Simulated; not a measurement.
**C₂H₅BO: single points with varied inputs**

How do the results and run time of C₂H₅BO respond when the settings are drawn wide?

Program: an electronic-structure code, Gaussian basis. Level of theory: the settings change from run to run. These are calculated values, not measurements.

## (1) The relaxed structure

The geometry comes from an earlier relaxation with PBE0-D4 in a triple-zeta def2 set; it is a stationary point, not always the lowest conformer.

SMILES `BC1CO1`, 9 atoms, charge 0, spin multiplicity 1.

Atoms are counted from 1 here; the program's logs count them from 0.

Bond lengths: B1–C2 1.530 Å, B1–H5 1.195 Å, B1–H6 1.196 Å, C2–C3 1.495 Å, C2–O4 1.438 Å, C2–H7 1.088 Å, C3–O4 1.389 Å, C3–H8 1.088 Å, C3–H9 1.088 Å. Angles: C2–B1–H5 119.3°, C2–B1–H6 119.9°, H5–B1–H6 120.6°, B1–C2–C3 113.4°, B1–C2–O4 119.3°, B1–C2–H7 122.8°, C3–C2–O4 56.5°, C3–C2–H7 114.0°, O4–C2–H7 112.8°, C2–C3–O4 59.7°, C2–C3–H8 120.1°, C2–C3–H9 117.0°, O4–C3–H8 115.9°, O4–C3–H9 116.7°, H8–C3–H9 115.8°, C2–O4–C3 63.8°.

## (2) B2GP-PLYP/def2-TZVPD

Options: charge -1, multiplicity 2, atoms shaken by 0.08 Å, a point charge of 2.00 e beside it, relativity set to none.

Contents of in.yaml:

```yaml
crystal:
  periodic: [false, false, false]
  atoms:
    - {symbol: B, position_ang: [-0.630969, 0.999155, -0.879416]}
    - {symbol: C, position_ang: [0.535625, 0.010246, -0.203209]}
    - {symbol: C, position_ang: [0.245415, -0.983558, 0.787209]}
    - {symbol: O, position_ang: [0.659223, -1.195462, -0.561180]}
    - {symbol: H, position_ang: [-1.433942, 0.388297, -1.247754]}
    - {symbol: H, position_ang: [-0.648238, 2.287016, -0.426960]}
    - {symbol: H, position_ang: [1.575118, 0.608555, 0.037198]}
    - {symbol: H, position_ang: [-0.948601, -1.169635, 0.773680]}
    - {symbol: H, position_ang: [0.888021, -1.153291, 1.373812]}
basis:
  gaussian: {orbitals: def2-TZVPD, point_charges: [{charge: 2.00, position_ang: [5.130, -0.255, 0.786]}]}
total_charge: -1
magnetization: {spin_polarized: true, initial_magnetization: 1}
hamiltonian: {xc: {name: B2GP-PLYP}, pseudopotentials: {relativity: none}}
```

Run with:

```console
$ dft run in.yaml --threads 2 --pin off --events-out ev --progress --plain --max-ram 4352MiB
```

Log:

```text
Functional definition: B2GP-PLYP
  name "B2GP-PLYP"
  cite "Karton, Tarnopolsky, Lamère, Schatz & Martin, J. Phys. Chem. A 112, 12868 (2008) doi:10.1021/jp801805p"
  cite "Becke, Phys. Rev. A 38, 3098 (1988) doi:10.1103/PhysRevA.38.3098"
  cite "Lee, Yang & Parr, Phys. Rev. B 37, 785 (1988) doi:10.1103/PhysRevB.37.785"
  parameter a = 0.65
  parameter c = 0.36
  exchange = (1 - a)*b88_x + a*exact_x
  correlation = (1 - c)*lyp_c + c*(mp2_os + mp2_ss)
1325 factors; integrals over basis functions are off by at most 1.2e-3 eV
mean field evaluation 1: about -4870.2003 eV, gradient 1.6e1 eV
mean field evaluation 2: about -4870.2705 eV, gradient 1.6e1 eV
mean field evaluation 4: about -4872.0894 eV, gradient 3.3e0 eV
mean field evaluation 8: about -4872.1473 eV, gradient 1.2e-1 eV
mean field evaluation 16: about -4872.1475 eV, gradient 6.0e-4 eV
a density is far from that of the atoms, so the factors are made again for it
1441 factors; integrals over basis functions are off by at most 1.2e-3 eV
mean field evaluation 32: about -4870.2703 eV, gradient 1.6e1 eV
mean field -4872.14732372 eV, -179.0481116867 hartree, gradient 2.7e-6 eV, S^2 0.750566; 1 other end points of the search recorded, 0 dependent functions left out
4 core orbitals not correlated: weight in the atoms' cores, before any rotation towards them, 1.000 or more for the frozen orbitals, at most 0.000 for the correlated occupied ones
reference -4872.14746629 eV, -179.0481169260 hartree; 12, 11 occupied and 180, 181 virtual orbitals, 1441 factors
second order -20.59604162 eV of doubles, -0.00000000 eV of singles
Total energy: -4879.56204127 eV, -179.3205975309 hartree
```

It took 16 s on 2 threads of AMD EPYC 7R43, shared host; peak memory 0.61 GiB.

⟨S²⟩ 0.751.

## (3) PBE0-DH/def2-TZVP

This run has density fitting with cc-pVTZ-jkfit.

Contents of in.yaml:

```yaml
crystal:
  periodic: [false, false, false]
  atoms:
    - {symbol: B, position_ang: [-0.624722, 0.992486, -0.708356]}
    - {symbol: C, position_ang: [0.567542, 0.182596, -0.196143]}
    - {symbol: C, position_ang: [0.178736, -0.935558, 0.716613]}
    - {symbol: O, position_ang: [0.679057, -1.206737, -0.550211]}
    - {symbol: H, position_ang: [-1.527061, 0.426957, -1.250007]}
    - {symbol: H, position_ang: [-0.680438, 2.169122, -0.500559]}
    - {symbol: H, position_ang: [1.528076, 0.634998, 0.042449]}
    - {symbol: H, position_ang: [-0.871898, -1.171536, 0.872566]}
    - {symbol: H, position_ang: [0.839309, -1.138728, 1.556648]}
basis:
  gaussian: {orbitals: def2-TZVP, fitting: {mean_field: cc-pVTZ-jkfit}}
hamiltonian: {xc: {name: PBE0-DH}}
output: {forces: true}
```

Launched as before.

Log:

```text
Functional definition: PBE0-DH
  name "PBE0-DH"
  cite "Brémond & Adamo, J. Chem. Phys. 135, 024106 (2011) doi:10.1063/1.3604569"
  cite "Perdew, Burke & Ernzerhof, Phys. Rev. Lett. 77, 3865 (1996) doi:10.1103/PhysRevLett.77.3865"
  parameter a = 1/2
  parameter c = 1/8
  exchange = (1 - a)*pbe_x + a*exact_x
  correlation = (1 - c)*pbe_c + c*(mp2_os + mp2_ss)
466 factors; integrals over basis functions are off by at most 6.6e-1 eV
mean field evaluation 1: about -4867.6404 eV, gradient 3.3e1 eV
mean field evaluation 2: about -4867.6398 eV, gradient 3.3e1 eV
mean field evaluation 4: about -4870.0796 eV, gradient 5.4e0 eV
mean field evaluation 8: about -4870.1314 eV, gradient 6.4e-2 eV
mean field evaluation 16: about -4870.1314 eV, gradient 4.0e-6 eV
mean field -4870.13140137 eV, -178.9740279069 hartree, gradient 4.0e-6 eV, S^2 0.000000; 0 other end points of the search recorded, 0 dependent functions left out
4 core orbitals not correlated: weight in the atoms' cores, before any rotation towards them, 1.000 or more for the frozen orbitals, at most 0.000 for the correlated occupied ones
reference -4870.13142082 eV, -178.9740286214 hartree; 11, 11 occupied and 139, 139 virtual orbitals, 466 factors
second order -21.83798905 eV of doubles, -0.00000000 eV of singles
the calculation of the forces begins
Total energy: -4872.86116945 eV, -179.0743450333 hartree
Atom 0 at    -0.624722     0.992486    -0.708356 Å, force    -0.059872     0.017514    -0.035224 eV/Å
Atom 1 at     0.567542     0.182596    -0.196143 Å, force     0.079963    -0.208932     0.112232 eV/Å
Atom 2 at     0.178736    -0.935558     0.716613 Å, force     0.043799     0.072127    -0.082105 eV/Å
Atom 3 at     0.679057    -1.206737    -0.550211 Å, force    -0.069694     0.196842     0.173605 eV/Å
Atom 4 at    -1.527061     0.426957    -1.250007 Å, force     0.063657     0.035868     0.040980 eV/Å
Atom 5 at    -0.680438     2.169122    -0.500559 Å, force     0.007891    -0.083144    -0.011180 eV/Å
Atom 6 at     1.528076     0.634998     0.042449 Å, force    -0.121049    -0.067031    -0.039206 eV/Å
Atom 7 at    -0.871898    -1.171536     0.872566 Å, force     0.132663     0.028550    -0.036606 eV/Å
Atom 8 at     0.839309    -1.138728     1.556648 Å, force    -0.077359     0.008206    -0.122498 eV/Å
Dipole moment:    -0.007306     0.139158     0.335766 e Å
```

It took 4.3 s on 2 threads of AMD EPYC 7R43, shared host; peak memory 0.28 GiB.

Largest force 0.272 eV/Å, dipole 1.75 D.

## (4) BLYP/ANO-RCC-VTZP

Options: multiplicity 3, atoms shaken by 0.03 Å, a grid of angular degree 47, D3(BJ) dispersion, high accuracy, the search for lower states set to light.

Contents of in.yaml:

```yaml
crystal:
  periodic: [false, false, false]
  atoms:
    - {symbol: B, position_ang: [-0.577216, 1.002938, -0.705437]}
    - {symbol: C, position_ang: [0.604453, 0.189251, -0.196462]}
    - {symbol: C, position_ang: [0.157844, -0.905084, 0.744449]}
    - {symbol: O, position_ang: [0.684385, -1.240142, -0.540156]}
    - {symbol: H, position_ang: [-1.444730, 0.470974, -1.238987]}
    - {symbol: H, position_ang: [-0.700382, 2.163590, -0.445693]}
    - {symbol: H, position_ang: [1.546368, 0.638021, -0.004309]}
    - {symbol: H, position_ang: [-0.844551, -1.212742, 0.903368]}
    - {symbol: H, position_ang: [0.824190, -1.111672, 1.549375]}
basis:
  gaussian: {orbitals: ANO-RCC-VTZP, final_grid: {core_spheres: 20, valence_spheres: 16, degree: 47}}
magnetization: {spin_polarized: true, initial_magnetization: 2}
hamiltonian: {xc: {name: BLYP}, dispersion: d3bj}
accuracy: high
scf: {lower_state_search: light}
```

Same command.

Log:

```text
Functional definition: BLYP
  name "BLYP"
  cite "Becke, Phys. Rev. A 38, 3098 (1988) doi:10.1103/PhysRevA.38.3098"
  cite "Lee, Yang & Parr, Phys. Rev. B 37, 785 (1988) doi:10.1103/PhysRevB.37.785"
  parameter beta = 0.0042
  parameter a = 0.04918
  parameter b = 0.132
  parameter c = 0.2533
  parameter d = 0.349
  exchange = b88_x(beta = beta)
  correlation = lyp_c(a = a, b = b, c = c, d = d)
3693 factors; integrals over basis functions are off by at most 2.9e-9 eV
mean field evaluation 1: about -4864.9377 eV, gradient 4.3e1 eV
mean field evaluation 2: about -4828.4215 eV, gradient 9.1e1 eV
mean field evaluation 4: about -4868.8588 eV, gradient 3.2e1 eV
mean field evaluation 8: about -4874.9764 eV, gradient 1.8e0 eV
mean field evaluation 16: about -4874.9886 eV, gradient 3.5e-1 eV
mean field evaluation 32: about -4874.9897 eV, gradient 3.7e-6 eV
mean field evaluation 64: about -4874.0880 eV, gradient 3.9e0 eV
mean field -4874.98966041 eV, -179.1525656335 hartree, gradient 6.6e-8 eV, S^2 2.004454; 6 other end points of the search recorded, 0 dependent functions left out
reference -4874.98971860 eV, -179.1525677720 hartree; 16, 14 occupied and 174, 176 virtual orbitals, 3693 factors
Total energy: -4875.27407799 eV, -179.1630177867 hartree
Relativity: scalar
```

Run time: 67 s. Hardware: 2 threads of AMD EPYC 7R43, shared host; peak memory 1.2 GiB.

⟨S²⟩ 2.004.

## (5) B97M-V/def2-mTZVP

Options: density fitting with cc-pVTZ-jkfit, finite nuclei.

Contents of in.yaml:

```yaml
crystal:
  periodic: [false, false, false]
  atoms:
    - {symbol: B, position_ang: [-0.624722, 0.992486, -0.708356]}
    - {symbol: C, position_ang: [0.567542, 0.182596, -0.196143]}
    - {symbol: C, position_ang: [0.178736, -0.935558, 0.716613]}
    - {symbol: O, position_ang: [0.679057, -1.206737, -0.550211]}
    - {symbol: H, position_ang: [-1.527061, 0.426957, -1.250007]}
    - {symbol: H, position_ang: [-0.680438, 2.169122, -0.500559]}
    - {symbol: H, position_ang: [1.528076, 0.634998, 0.042449]}
    - {symbol: H, position_ang: [-0.871898, -1.171536, 0.872566]}
    - {symbol: H, position_ang: [0.839309, -1.138728, 1.556648]}
basis:
  gaussian: {orbitals: def2-mTZVP, fitting: {mean_field: cc-pVTZ-jkfit}, nuclear_model: gaussian}
hamiltonian: {xc: {name: B97M-V}}
```

Launched as before.

Log:

```text
Functional definition: B97M-V
  name "B97M-V"
  cite "Mardirossian & Head-Gordon, J. Chem. Phys. 142, 074111 (2015) doi:10.1063/1.4907719"
  cite "Becke, J. Chem. Phys. 107, 8554 (1997) doi:10.1063/1.475007"
  cite "Vydrov & Van Voorhis, J. Chem. Phys. 133, 244103 (2010) doi:10.1063/1.3521275"
  # Of w^i u^j: cxij and so on, Table III.
  parameter cx00 = 1.000
  parameter cx01 = 1.308
  parameter cx02 = 1.901
  parameter cx10 = 0.416
  parameter cx11 = 3.070
  parameter css00 = 1.000
  parameter css02 = -1.855
  parameter css10 = -5.668
  parameter css32 = -20.497
  parameter css42 = -20.364
  parameter cos00 = 1.000
  parameter cos01 = 1.573
  parameter cos03 = -6.298
  parameter cos10 = 2.535
  parameter cos32 = -6.427
  parameter b = 6.0
  parameter c = 0.01
  gx(w, u) = cx00 + cx01*u + cx02*u^2 + (cx10 + cx11*u)*w
  gss(w, u) = css00 + css02*u^2 + css10*w + (css32*w^3 + css42*w^4)*u^2
  gos(w, u) = cos00 + cos01*u + cos03*u^3 + cos10*w + cos32*w^3*u^2
  exchange = spin_sum(e_x_unif_s*gx(b97_w, b97_u_x))
  correlation = spin_sum(e_c_pw_mod_same_spin*gss(b97_w, b97_u_same))
      + integral(e_c_pw_mod_opposite_spin*gos(b97_w_opposite, b97_u_opposite)) + vv10(b, c)
466 factors; integrals over basis functions are off by at most 2.4e-1 eV
mean field evaluation 1: about -4873.0317 eV, gradient 4.5e1 eV
mean field evaluation 2: about -4868.2342 eV, gradient 6.4e1 eV
mean field evaluation 4: about -4877.8555 eV, gradient 5.2e0 eV
mean field evaluation 8: about -4877.9115 eV, gradient 1.6e-1 eV
mean field evaluation 16: about -4877.9115 eV, gradient 8.7e-6 eV
mean field -4877.91153225 eV, -179.2599424430 hartree, gradient 8.7e-6 eV, S^2 0.000000; 0 other end points of the search recorded, 0 dependent functions left out
reference -4877.91159137 eV, -179.2599446156 hartree; 15, 15 occupied and 81, 81 virtual orbitals, 466 factors
Total energy: -4877.91159137 eV, -179.2599446156 hartree
```

Run time: 2.7 s. Hardware: 2 threads of AMD EPYC 7R43, shared host.

## (6) B97M-V/cc-pVDZ

This run has density fitting with def2-universal-jkfit, relativity set to none.

Changes to in.yaml since step 5:

```diff
@@ -13,3 +13,4 @@
 basis:
-  gaussian: {orbitals: def2-mTZVP, fitting: {mean_field: cc-pVTZ-jkfit}, nuclear_model: gaussian}
-hamiltonian: {xc: {name: B97M-V}}
+  gaussian: {orbitals: cc-pVDZ, fitting: {mean_field: def2-universal-jkfit}}
+hamiltonian: {xc: {name: B97M-V}, pseudopotentials: {relativity: none}}
+output: {forces: true}
```

Launched as before.

Log:

```text
Functional definition: B97M-V
  name "B97M-V"
  cite "Mardirossian & Head-Gordon, J. Chem. Phys. 142, 074111 (2015) doi:10.1063/1.4907719"
  cite "Becke, J. Chem. Phys. 107, 8554 (1997) doi:10.1063/1.475007"
  cite "Vydrov & Van Voorhis, J. Chem. Phys. 133, 244103 (2010) doi:10.1063/1.3521275"
  # Of w^i u^j: cxij and so on, Table III.
  parameter cx00 = 1.000
  parameter cx01 = 1.308
  parameter cx02 = 1.901
  parameter cx10 = 0.416
  parameter cx11 = 3.070
  parameter css00 = 1.000
  parameter css02 = -1.855
  parameter css10 = -5.668
  parameter css32 = -20.497
  parameter css42 = -20.364
  parameter cos00 = 1.000
  parameter cos01 = 1.573
  parameter cos03 = -6.298
  parameter cos10 = 2.535
  parameter cos32 = -6.427
  parameter b = 6.0
  parameter c = 0.01
  gx(w, u) = cx00 + cx01*u + cx02*u^2 + (cx10 + cx11*u)*w
  gss(w, u) = css00 + css02*u^2 + css10*w + (css32*w^3 + css42*w^4)*u^2
  gos(w, u) = cos00 + cos01*u + cos03*u^3 + cos10*w + cos32*w^3*u^2
  exchange = spin_sum(e_x_unif_s*gx(b97_w, b97_u_x))
  correlation = spin_sum(e_c_pw_mod_same_spin*gss(b97_w, b97_u_same))
      + integral(e_c_pw_mod_opposite_spin*gos(b97_w_opposite, b97_u_opposite)) + vv10(b, c)
392 factors; integrals over basis functions are off by at most 2.7e-1 eV
mean field evaluation 1: about -4873.3881 eV, gradient 3.6e1 eV
mean field evaluation 2: about -4871.3816 eV, gradient 4.7e1 eV
mean field evaluation 4: about -4876.6477 eV, gradient 3.7e0 eV
mean field evaluation 8: about -4876.6785 eV, gradient 7.9e-2 eV
mean field -4876.67856085 eV, -179.2146315796 hartree, gradient 3.4e-5 eV, S^2 0.000000; 0 other end points of the search recorded, 0 dependent functions left out
the calculation of the forces begins
reference -4876.67860566 eV, -179.2146332266 hartree; 15, 15 occupied and 66, 66 virtual orbitals, 392 factors
Total energy: -4876.67860566 eV, -179.2146332266 hartree
Atom 0 at    -0.624722     0.992486    -0.708356 Å, force     0.221043    -0.132196     0.045028 eV/Å
Atom 1 at     0.567542     0.182596    -0.196143 Å, force    -0.158121     0.268991     0.049031 eV/Å
Atom 2 at     0.178736    -0.935558     0.716613 Å, force     0.011057     0.055807     0.017781 eV/Å
Atom 3 at     0.679057    -1.206737    -0.550211 Å, force     0.050034    -0.320370    -0.278226 eV/Å
Atom 4 at    -1.527061     0.426957    -1.250007 Å, force    -0.171501    -0.095559    -0.083031 eV/Å
Atom 5 at    -0.680438     2.169122    -0.500559 Å, force    -0.024677     0.192243     0.028360 eV/Å
Atom 6 at     1.528076     0.634998     0.042449 Å, force     0.135069     0.062466     0.059487 eV/Å
Atom 7 at    -0.871898    -1.171536     0.872566 Å, force    -0.153539    -0.025462     0.031288 eV/Å
Atom 8 at     0.839309    -1.138728     1.556648 Å, force     0.090636    -0.005921     0.130283 eV/Å
Dipole moment:     0.023834     0.089725     0.327010 e Å
```

Run time: 2.7 s. Hardware: 2 threads of AMD EPYC 7R43, shared host.

Largest force 0.427 eV/Å, dipole 1.63 D.

## (7) CAM-B3LYP/6-31G*

This run has a point charge of 2.00 e beside it.

Changes to in.yaml since step 6:

```diff
@@ -13,4 +13,4 @@
 basis:
-  gaussian: {orbitals: cc-pVDZ, fitting: {mean_field: def2-universal-jkfit}}
-hamiltonian: {xc: {name: B97M-V}, pseudopotentials: {relativity: none}}
+  gaussian: {orbitals: "6-31G*", point_charges: [{charge: 2.00, position_ang: [5.676, 0.094, -0.528]}]}
+hamiltonian: {xc: {name: CAM-B3LYP}}
 output: {forces: true}
```

Same command.

Log:

```text
Functional definition: CAM-B3LYP
  name "CAM-B3LYP"
  cite "Yanai, Tew & Handy, Chem. Phys. Lett. 393, 51 (2004) doi:10.1016/j.cplett.2004.06.011"
  cite "Iikura, Tsuneda, Yanai & Hirao, J. Chem. Phys. 115, 3540 (2001) doi:10.1063/1.1383587"
  cite "Becke, Phys. Rev. A 38, 3098 (1988) doi:10.1103/PhysRevA.38.3098"
  cite "Lee, Yang & Parr, Phys. Rev. B 37, 785 (1988) doi:10.1103/PhysRevB.37.785"
  cite "Vosko, Wilk & Nusair, Can. J. Phys. 58, 1200 (1980) doi:10.1139/p80-159"
  parameter alpha = 0.19
  parameter beta = 0.46
  parameter omega = 0.33/bohr
  parameter ac = 0.81
  # Exact exchange under (alpha + beta erf(omega r))/r, Becke's under what is left of 1/r.
  exchange = (1 - alpha - beta)*b88_x + beta*b88_x_sr(omega) + alpha*exact_x + beta*exact_x_lr(omega)
  correlation = (1 - ac)*vwn5_c + ac*lyp_c
717 factors; integrals over basis functions are off by at most 9.0e-4 eV
240 factors; integrals over basis functions are off by at most 6.3e-6 eV
mean field evaluation 1: about -4872.1900 eV, gradient 3.2e1 eV
mean field evaluation 2: about -4872.0373 eV, gradient 3.6e1 eV
mean field evaluation 4: about -4874.3376 eV, gradient 1.8e0 eV
mean field evaluation 8: about -4874.3381 eV, gradient 6.3e-2 eV
mean field -4874.33812365 eV, -179.1286220991 hartree, gradient 6.3e-5 eV, S^2 0.000000; 0 other end points of the search recorded, 0 dependent functions left out
the calculation of the forces begins
reference -4874.33821537 eV, -179.1286254697 hartree; 15, 15 occupied and 55, 55 virtual orbitals, 717 factors
Total energy: -4874.33821537 eV, -179.1286254697 hartree
Atom 0 at    -0.624722     0.992486    -0.708356 Å, force    -0.415703     0.368957    -0.212396 eV/Å
Atom 1 at     0.567542     0.182596    -0.196143 Å, force    -0.203274    -0.180888     0.020684 eV/Å
Atom 2 at     0.178736    -0.935558     0.716613 Å, force    -0.209548     0.097789     0.285322 eV/Å
Atom 3 at     0.679057    -1.206737    -0.550211 Å, force     0.510523    -0.210454    -0.369788 eV/Å
Atom 4 at    -1.527061     0.426957    -1.250007 Å, force     0.128764     0.024005     0.081362 eV/Å
Atom 5 at    -0.680438     2.169122    -0.500559 Å, force     0.044369    -0.094140    -0.015553 eV/Å
Atom 6 at     1.528076     0.634998     0.042449 Å, force     0.250019     0.165465     0.100372 eV/Å
Atom 7 at    -0.871898    -1.171536     0.872566 Å, force     0.024560    -0.018031     0.043872 eV/Å
Atom 8 at     0.839309    -1.138728     1.556648 Å, force    -0.022553    -0.094377     0.113191 eV/Å
Dipole moment:    -0.313509     0.135274     0.351415 e Å
```

Run time: 1.1 s. Hardware: 2 threads of AMD EPYC 7R43, shared host.

Largest force 0.665 eV/Å, dipole 2.35 D.

## (8) B97/aug-cc-pVDZ

This run has density fitting with def2-universal-jkfit, relativity set to scalar, high accuracy, the search for lower states set to full.

Changes to in.yaml since step 7:

```diff
@@ -13,4 +13,6 @@
 basis:
-  gaussian: {orbitals: "6-31G*", point_charges: [{charge: 2.00, position_ang: [5.676, 0.094, -0.528]}]}
-hamiltonian: {xc: {name: CAM-B3LYP}}
+  gaussian: {orbitals: aug-cc-pVDZ, fitting: {mean_field: def2-universal-jkfit}}
+hamiltonian: {xc: {name: B97}, pseudopotentials: {relativity: scalar}}
+accuracy: high
+scf: {lower_state_search: full}
 output: {forces: true}
```

Launched as before.

Log:

```text
Functional definition: B97
  name "B97"
  cite "Becke, J. Chem. Phys. 107, 8554 (1997) doi:10.1063/1.475007"
  parameter cx = 0.1943
  parameter cx0 = 0.8094
  parameter cx1 = 0.5073
  parameter cx2 = 0.7481
  parameter css0 = 0.1737
  parameter css1 = 2.3487
  parameter css2 = -2.4868
  parameter cos0 = 0.9454
  parameter cos1 = 0.7471
  parameter cos2 = -4.5961
  exchange = spin_sum(e_x_unif_s*poly(b97_u_x, cx0, cx1, cx2)) + cx*exact_x
  correlation = spin_sum(e_c_pw_same_spin*poly(b97_u_same, css0, css1, css2))
      + integral(e_c_pw_opposite_spin*poly(b97_u_opposite, cos0, cos1, cos2))
392 factors; integrals over basis functions are off by at most 2.7e-1 eV
mean field evaluation 1: about -4872.7101 eV, gradient 4.6e1 eV
mean field evaluation 2: about -4872.7099 eV, gradient 4.6e1 eV
mean field evaluation 4: about -4877.8653 eV, gradient 1.0e1 eV
mean field evaluation 8: about -4878.0762 eV, gradient 1.7e-1 eV
mean field evaluation 16: about -4878.0763 eV, gradient 2.2e-6 eV
mean field -4878.07632631 eV, -179.2659985129 hartree, gradient 1.9e-8 eV, S^2 0.000000; 0 other end points of the search recorded, 0 dependent functions left out
the calculation of the forces begins
reference -4878.07633458 eV, -179.2659988169 hartree; 15, 15 occupied and 122, 122 virtual orbitals, 392 factors
Total energy: -4878.07633458 eV, -179.2659988169 hartree
Relativity: scalar
Atom 0 at    -0.624722     0.992486    -0.708356 Å, force    -0.098881     0.110029    -0.080898 eV/Å
Atom 1 at     0.567542     0.182596    -0.196143 Å, force     0.060578     0.704535    -0.167079 eV/Å
Atom 2 at     0.178736    -0.935558     0.716613 Å, force    -0.240165    -0.193318     0.631643 eV/Å
Atom 3 at     0.679057    -1.206737    -0.550211 Å, force     0.258117    -0.678193    -0.655883 eV/Å
Atom 4 at    -1.527061     0.426957    -1.250007 Å, force    -0.135763    -0.074174    -0.083276 eV/Å
Atom 5 at    -0.680438     2.169122    -0.500559 Å, force    -0.001410     0.167951     0.028683 eV/Å
Atom 6 at     1.528076     0.634998     0.042449 Å, force     0.250937     0.124085     0.055921 eV/Å
Atom 7 at    -0.871898    -1.171536     0.872566 Å, force    -0.255242    -0.087438     0.052241 eV/Å
Atom 8 at     0.839309    -1.138728     1.556648 Å, force     0.161829    -0.073477     0.218647 eV/Å
Dipole moment:    -0.002295     0.125799     0.328430 e Å
```

Run time: 12 s. Hardware: 2 threads of AMD EPYC 7R43, shared host; peak memory 0.4 GiB.

Largest force 0.978 eV/Å, dipole 1.69 D.

(Part 1 of 2 ends here.)
